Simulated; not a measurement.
# The cluster Li₆H₇ (doublet): one molecule under many settings

How do the results and run time of the cluster Li₆H₇ (doublet) respond when the settings are drawn wide?

The runs use an electronic-structure code, Gaussian basis; the settings change from run to run.

1 further run of the same task is left out (set aside as unsound or not needed).

## (1) The relaxed structure

An earlier PBE0-D4 in a triple-zeta def2 set relaxation fixed the geometry.

13 atoms, charge 0, spin multiplicity 2.

Atoms are counted from 1 here; the program's logs count them from 0.

Bond lengths: Li1–Li2 2.639 Å, Li1–Li4 2.571 Å, Li1–Li5 2.805 Å, Li1–H7 1.796 Å, Li1–H9 1.801 Å, Li2–Li4 2.571 Å, Li2–Li5 2.790 Å, Li2–H7 1.791 Å, Li2–H10 1.801 Å, Li3–Li4 2.566 Å, Li3–Li5 2.559 Å, Li3–Li6 2.449 Å, Li3–H10 1.820 Å, Li3–H12 1.811 Å, Li3–H13 1.806 Å, Li4–Li5 2.828 Å, Li4–Li6 2.558 Å, Li4–H7 1.833 Å and more. Angles: Li2–Li1–Li4 59.1°, Li2–Li1–Li5 61.6°, Li2–Li1–H7 42.6°, Li2–Li1–H9 91.3°, Li4–Li1–Li5 63.3°, Li4–Li1–H7 45.5°, Li4–Li1–H9 50.1°, Li5–Li1–H7 92.0°, Li5–Li1–H9 44.0°, H7–Li1–H9 95.5°, Li1–Li2–Li4 59.1°, Li1–Li2–Li5 62.1°, Li1–Li2–H7 42.7°, Li1–Li2–H10 92.5°, Li4–Li2–Li5 63.5°, Li4–Li2–H7 45.5°, Li4–Li2–H10 50.8°, Li5–Li2–H7 92.6° and more.

## (2) RPBE/def2-SVPD

Options: D3(BJ) with three-body dispersion.

File in.yaml:

```yaml
crystal:
  periodic: [false, false, false]
  atoms:
    - {symbol: Li, position_ang: [-1.269539, 0.178614, -1.246916]}
    - {symbol: Li, position_ang: [1.202280, -0.323265, -2.024729]}
    - {symbol: Li, position_ang: [2.261745, 0.000008, 1.405882]}
    - {symbol: Li, position_ang: [0.323667, -1.198702, 0.227056]}
    - {symbol: Li, position_ang: [0.827634, 1.573750, -0.013532]}
    - {symbol: Li, position_ang: [-0.029076, 0.475260, 2.128891]}
    - {symbol: H, position_ang: [-0.234984, -1.264407, -1.517656]}
    - {symbol: H, position_ang: [-3.214787, -0.431107, -1.105958]}
    - {symbol: H, position_ang: [-0.722365, 0.467196, 0.444599]}
    - {symbol: H, position_ang: [1.860133, -0.065567, -0.367796]}
    - {symbol: H, position_ang: [-3.285193, 0.116282, -1.617915]}
    - {symbol: H, position_ang: [0.907779, -1.067130, 1.961945]}
    - {symbol: H, position_ang: [1.372695, 1.539079, 1.726129]}
basis:
  gaussian: {orbitals: def2-SVPD}
magnetization: {spin_polarized: true, initial_magnetization: 1}
hamiltonian: {xc: {name: RPBE}, dispersion: d3bjatm}
scf: {omitted_lower_state_checks: [starts]}
output: {forces: true}
```

Command:

```
dft run in.yaml --threads 4 --pin off --events-out ev --progress --plain --max-ram 3916MiB
```

Standard output:

```text
Functional definition: RPBE
  name "RPBE"
  cite "Hammer, Hansen & Nørskov, Phys. Rev. B 59, 7413 (1999) doi:10.1103/PhysRevB.59.7413"
  cite "Perdew, Burke & Ernzerhof, Phys. Rev. Lett. 77, 3865 (1996) doi:10.1103/PhysRevLett.77.3865"
  parameter kappa = 0.804
  parameter beta = 0.06672455060314922
  exchange = rpbe_x(kappa = kappa, mu = beta*pi^2/3)
  correlation = pbe_c(beta = beta)
these checks for a lower state are left out or cut short: starts
1342 factors; their error is unknown
mean field evaluation 1: about -1335.9116 eV, gradient 2.5e1 eV
mean field evaluation 2: about -1331.8025 eV, gradient 3.0e1 eV
mean field evaluation 4: about -1343.2348 eV, gradient 9.7e-1 eV
mean field evaluation 8: about -1343.1550 eV, gradient 9.7e-2 eV
mean field evaluation 16: about -1343.1551 eV, gradient 2.6e-5 eV
mean field -1343.15513258 eV, -49.3600406990 hartree, gradient 2.6e-5 eV, S^2 0.750713; 0 other end points of the search recorded, 0 dependent functions left out
the calculation of the forces begins
reference -1343.15521679 eV, -49.3600437937 hartree; 13, 12 occupied and 115, 116 virtual orbitals, 1342 factors
Total energy: -1346.03802734 eV, -49.4659851273 hartree
Atom 0 at    -1.269539     0.178614    -1.246916 Å, force     0.261416    -0.001369     0.131697 eV/Å
Atom 1 at     1.202280    -0.323265    -2.024729 Å, force    -0.158361     0.099138     0.294688 eV/Å
Atom 2 at     2.261745     0.000008     1.405882 Å, force    -0.253041     0.028965    -0.145802 eV/Å
Atom 3 at     0.323667    -1.198702     0.227056 Å, force     0.070287     0.389039    -0.037814 eV/Å
Atom 4 at     0.827634     1.573750    -0.013532 Å, force    -0.092429    -0.449982     0.000767 eV/Å
Atom 5 at    -0.029076     0.475260     2.128891 Å, force     0.115705    -0.045801    -0.262608 eV/Å
Atom 6 at    -0.234984    -1.264407    -1.517656 Å, force    -0.028211    -0.081852    -0.061249 eV/Å
Atom 7 at    -3.214787    -0.431107    -1.105958 Å, force     0.066783    -0.438964     0.408496 eV/Å
Atom 8 at    -0.722365     0.467196     0.444599 Å, force    -0.034100     0.040235    -0.001436 eV/Å
Atom 9 at     1.860133    -0.065567    -0.367796 Å, force     0.053624     0.019327    -0.032344 eV/Å
Atom 10 at    -3.285193     0.116282    -1.617915 Å, force    -0.038710     0.443294    -0.408142 eV/Å
Atom 11 at     0.907779    -1.067130     1.961945 Å, force     0.000378    -0.091700     0.062784 eV/Å
Atom 12 at     1.372695     1.539079     1.726129 Å, force     0.036658     0.089670     0.050964 eV/Å
Dipole moment:     0.046634    -0.291761     0.350962 e Å
Checks for a lower state left out: starts
```

Wall time 2.9 s (4 threads of Arm Neoverse V2, shared host).

Largest force 0.604 eV/Å, dipole 2.20 D, ⟨S²⟩ 0.751.

## (3) SVWN5/cc-pVDZ

This run has charge -1, multiplicity 1, atoms shaken by 0.15 Å, finite nuclei.

File in.yaml:

```yaml
crystal:
  periodic: [false, false, false]
  atoms:
    - {symbol: Li, position_ang: [-1.385811, 0.286666, -1.376531]}
    - {symbol: Li, position_ang: [1.154483, -0.321132, -1.956638]}
    - {symbol: Li, position_ang: [1.970508, -0.083819, 1.259589]}
    - {symbol: Li, position_ang: [0.490221, -1.105581, -0.220677]}
    - {symbol: Li, position_ang: [0.831498, 1.531310, -0.219278]}
    - {symbol: Li, position_ang: [-0.290418, 0.463953, 2.167495]}
    - {symbol: H, position_ang: [0.022001, -1.217209, -1.479210]}
    - {symbol: H, position_ang: [-3.282689, -0.186289, -1.377399]}
    - {symbol: H, position_ang: [-0.728885, 0.503929, 0.371341]}
    - {symbol: H, position_ang: [1.840163, 0.005385, -0.395732]}
    - {symbol: H, position_ang: [-3.193888, 0.113640, -1.669736]}
    - {symbol: H, position_ang: [0.805401, -0.882163, 1.813579]}
    - {symbol: H, position_ang: [1.317430, 1.620308, 1.663361]}
basis:
  gaussian: {orbitals: cc-pVDZ, nuclear_model: gaussian}
total_charge: -1
hamiltonian: {xc: {name: SVWN5}}
```

Launched as before.

Standard output:

```text
Functional definition: SVWN5
  name "SVWN5"
  cite "Dirac, Proc. Camb. Phil. Soc. 26, 376 (1930) doi:10.1017/S0305004100016108"
  cite "Slater, Phys. Rev. 81, 385 (1951) doi:10.1103/PhysRev.81.385"
  cite "Vosko, Wilk & Nusair, Can. J. Phys. 58, 1200 (1980) doi:10.1139/p80-159"
  exchange = slater_x
  correlation = vwn5_c
1156 factors; their error is unknown
mean field evaluation 1: about -1301.9959 eV, gradient 3.7e1 eV
mean field evaluation 2: about -1234.5691 eV, gradient 8.7e1 eV
mean field evaluation 4: about -1304.3374 eV, gradient 2.2e1 eV
mean field evaluation 8: about -1311.2028 eV, gradient 2.1e0 eV
mean field evaluation 16: about -1311.2808 eV, gradient 6.8e-1 eV
mean field evaluation 32: about -1311.1526 eV, gradient 2.6e0 eV
mean field -1311.24908334 eV, -48.1875150164 hartree, gradient 1.6e-5 eV, S^2 0.000000; 7 other end points of the search recorded, 0 dependent functions left out
reference -1311.24913178 eV, -48.1875167963 hartree; 13, 13 occupied and 106, 106 virtual orbitals, 1156 factors
Total energy: -1311.24913178 eV, -48.1875167963 hartree
```

Wall time 2.8 s (4 threads of Arm Neoverse V2, shared host).

## (4) CAM-B3LYP/def2-TZVP

This run has a grid of angular degree 11, a point charge of 0.50 e beside it.

File in.yaml:

```yaml
crystal:
  periodic: [false, false, false]
  atoms:
    - {symbol: Li, position_ang: [-1.269539, 0.178614, -1.246916]}
    - {symbol: Li, position_ang: [1.202280, -0.323265, -2.024729]}
    - {symbol: Li, position_ang: [2.261745, 0.000008, 1.405882]}
    - {symbol: Li, position_ang: [0.323667, -1.198702, 0.227056]}
    - {symbol: Li, position_ang: [0.827634, 1.573750, -0.013532]}
    - {symbol: Li, position_ang: [-0.029076, 0.475260, 2.128891]}
    - {symbol: H, position_ang: [-0.234984, -1.264407, -1.517656]}
    - {symbol: H, position_ang: [-3.214787, -0.431107, -1.105958]}
    - {symbol: H, position_ang: [-0.722365, 0.467196, 0.444599]}
    - {symbol: H, position_ang: [1.860133, -0.065567, -0.367796]}
    - {symbol: H, position_ang: [-3.285193, 0.116282, -1.617915]}
    - {symbol: H, position_ang: [0.907779, -1.067130, 1.961945]}
    - {symbol: H, position_ang: [1.372695, 1.539079, 1.726129]}
basis:
  gaussian: {orbitals: def2-TZVP, final_grid: {core_spheres: 5, valence_spheres: 4, degree: 11}, point_charges: [{charge: 0.50, position_ang: [5.508, -0.864, 0.518]}]}
magnetization: {spin_polarized: true, initial_magnetization: 1}
hamiltonian: {xc: {name: CAM-B3LYP}}
scf: {omitted_lower_state_checks: [starts]}
output: {forces: true}
```

Launched as before.

Standard output:

```text
Functional definition: CAM-B3LYP
  name "CAM-B3LYP"
  cite "Yanai, Tew & Handy, Chem. Phys. Lett. 393, 51 (2004) doi:10.1016/j.cplett.2004.06.011"
  cite "Iikura, Tsuneda, Yanai & Hirao, J. Chem. Phys. 115, 3540 (2001) doi:10.1063/1.1383587"
  cite "Becke, Phys. Rev. A 38, 3098 (1988) doi:10.1103/PhysRevA.38.3098"
  cite "Lee, Yang & Parr, Phys. Rev. B 37, 785 (1988) doi:10.1103/PhysRevB.37.785"
  cite "Vosko, Wilk & Nusair, Can. J. Phys. 58, 1200 (1980) doi:10.1139/p80-159"
  parameter alpha = 0.19
  parameter beta = 0.46
  parameter omega = 0.33/bohr
  parameter ac = 0.81
  # Exact exchange under (alpha + beta erf(omega r))/r, Becke's under what is left of 1/r.
  exchange = (1 - alpha - beta)*b88_x + beta*b88_x_sr(omega) + alpha*exact_x + beta*exact_x_lr(omega)
  correlation = (1 - ac)*vwn5_c + ac*lyp_c
these checks for a lower state are left out or cut short: starts
1082 factors; their error is unknown
549 factors; integrals over basis functions are off by at most 2.5e-5 eV
mean field evaluation 1: about -1338.5197 eV, gradient 1.6e1 eV
mean field evaluation 2: about -1340.8854 eV, gradient 4.6e0 eV
mean field evaluation 4: about -1341.1049 eV, gradient 2.4e-1 eV
mean field evaluation 8: about -1341.1031 eV, gradient 7.8e-2 eV
mean field evaluation 16: about -1341.1043 eV, gradient 3.2e-4 eV
mean field -1341.10434749 eV, -49.2846757372 hartree, gradient 3.0e-5 eV, S^2 0.750289; 0 other end points of the search recorded, 0 dependent functions left out
the calculation of the forces begins
reference -1341.10450563 eV, -49.2846815486 hartree; 13, 12 occupied and 113, 114 virtual orbitals, 1082 factors
Total energy: -1341.10450563 eV, -49.2846815486 hartree
Atom 0 at    -1.269539     0.178614    -1.246916 Å, force     0.014687    -0.061812     0.032554 eV/Å
Atom 1 at     1.202280    -0.323265    -2.024729 Å, force    -0.097570     0.029051    -0.003744 eV/Å
Atom 2 at     2.261745     0.000008     1.405882 Å, force    -0.538943     0.121046     0.054806 eV/Å
Atom 3 at     0.323667    -1.198702     0.227056 Å, force    -0.096274     0.012424    -0.027913 eV/Å
Atom 4 at     0.827634     1.573750    -0.013532 Å, force    -0.054530     0.016445     0.008087 eV/Å
Atom 5 at    -0.029076     0.475260     2.128891 Å, force    -0.017338    -0.005579    -0.025031 eV/Å
Atom 6 at    -0.234984    -1.264407    -1.517656 Å, force     0.065663     0.080264     0.062761 eV/Å
Atom 7 at    -3.214787    -0.431107    -1.105958 Å, force    -0.030910     0.025259     0.004190 eV/Å
Atom 8 at    -0.722365     0.467196     0.444599 Å, force     0.093353    -0.035993    -0.012021 eV/Å
Atom 9 at     1.860133    -0.065567    -0.367796 Å, force     0.307344    -0.090548     0.089947 eV/Å
Atom 10 at    -3.285193     0.116282    -1.617915 Å, force     0.027274    -0.011040    -0.013587 eV/Å
Atom 11 at     0.907779    -1.067130     1.961945 Å, force     0.140498     0.023240    -0.027260 eV/Å
Atom 12 at     1.372695     1.539079     1.726129 Å, force     0.130668    -0.087374    -0.061648 eV/Å
Dipole moment:    -0.362759    -0.196237     0.239332 e Å
Checks for a lower state left out: starts
```

It took 1.6 s on 4 threads of Arm Neoverse V2, shared host.

Largest force 0.555 eV/Å, dipole 2.29 D, ⟨S²⟩ 0.750.

## (5) SVWN5/6-31G*

Options: multiplicity 4, restricted open-shell orbitals.

Edit in.yaml of step 4 so:

```diff
@@ -17,6 +17,5 @@
 basis:
-  gaussian: {orbitals: def2-TZVP, final_grid: {core_spheres: 5, valence_spheres: 4, degree: 11}, point_charges: [{charge: 0.50, position_ang: [5.508, -0.864, 0.518]}]}
-magnetization: {spin_polarized: true, initial_magnetization: 1}
-hamiltonian: {xc: {name: CAM-B3LYP}}
+  gaussian: {orbitals: "6-31G*"}
+magnetization: {spin_polarized: false, initial_magnetization: 3}
+hamiltonian: {xc: {name: SVWN5}}
 scf: {omitted_lower_state_checks: [starts]}
-output: {forces: true}
```

The command is unchanged.

Standard output:

```text
Functional definition: SVWN5
  name "SVWN5"
  cite "Dirac, Proc. Camb. Phil. Soc. 26, 376 (1930) doi:10.1017/S0305004100016108"
  cite "Slater, Phys. Rev. 81, 385 (1951) doi:10.1103/PhysRev.81.385"
  cite "Vosko, Wilk & Nusair, Can. J. Phys. 58, 1200 (1980) doi:10.1139/p80-159"
  exchange = slater_x
  correlation = vwn5_c
these checks for a lower state are left out or cut short: starts
1050 factors; their error is unknown
mean field evaluation 1: about -1308.0067 eV, gradient 2.6e1 eV
mean field evaluation 2: about -1300.2241 eV, gradient 3.6e1 eV
mean field evaluation 4: about -1310.5482 eV, gradient 1.5e1 eV
mean field evaluation 8: about -1313.0577 eV, gradient 3.2e0 eV
mean field evaluation 16: about -1313.1529 eV, gradient 2.2e-1 eV
mean field evaluation 32: about -1313.1046 eV, gradient 7.2e-6 eV
mean field -1313.10462215 eV, -48.2557048098 hartree, gradient 7.2e-6 eV, S^2 3.750000; 0 other end points of the search recorded, 0 dependent functions left out
reference -1313.10467567 eV, -48.2557067767 hartree; 14, 11 occupied and 90, 93 virtual orbitals, 1050 factors
Total energy: -1313.10467567 eV, -48.2557067767 hartree
Checks for a lower state left out: starts
```

It took 1.6 s on 4 threads of Arm Neoverse V2, shared host.

## (6) All runs side by side

```tsv
level	charge	multiplicity	geometry	functions	energy (eV)	time
RPBE/def2-SVPD	0	2	relaxed	128	-1346.038	2.9 s
SVWN5/cc-pVDZ	-1	1	shaken	119	-1311.249	2.8 s
CAM-B3LYP/def2-TZVP	0	2	relaxed, point charge	126	-1341.105	1.6 s
SVWN5/6-31G*	0	4	relaxed	104	-1313.105	1.6 s
```

## (7) Results

```
quantity                       value
    runs                           4
quickest  CAM-B3LYP/def2-TZVP, 1.6 s
 slowest       RPBE/def2-SVPD, 2.9 s
```

The runs differ in state or geometry as well as level, so their energies can't be set against each other. The times lie within a factor of two. At the PBE0-D4/def2-TZVP geometry and in the same state, runs without warnings or point charges leave forces up to 0.60 eV/Å (RPBE/def2-SVPD).
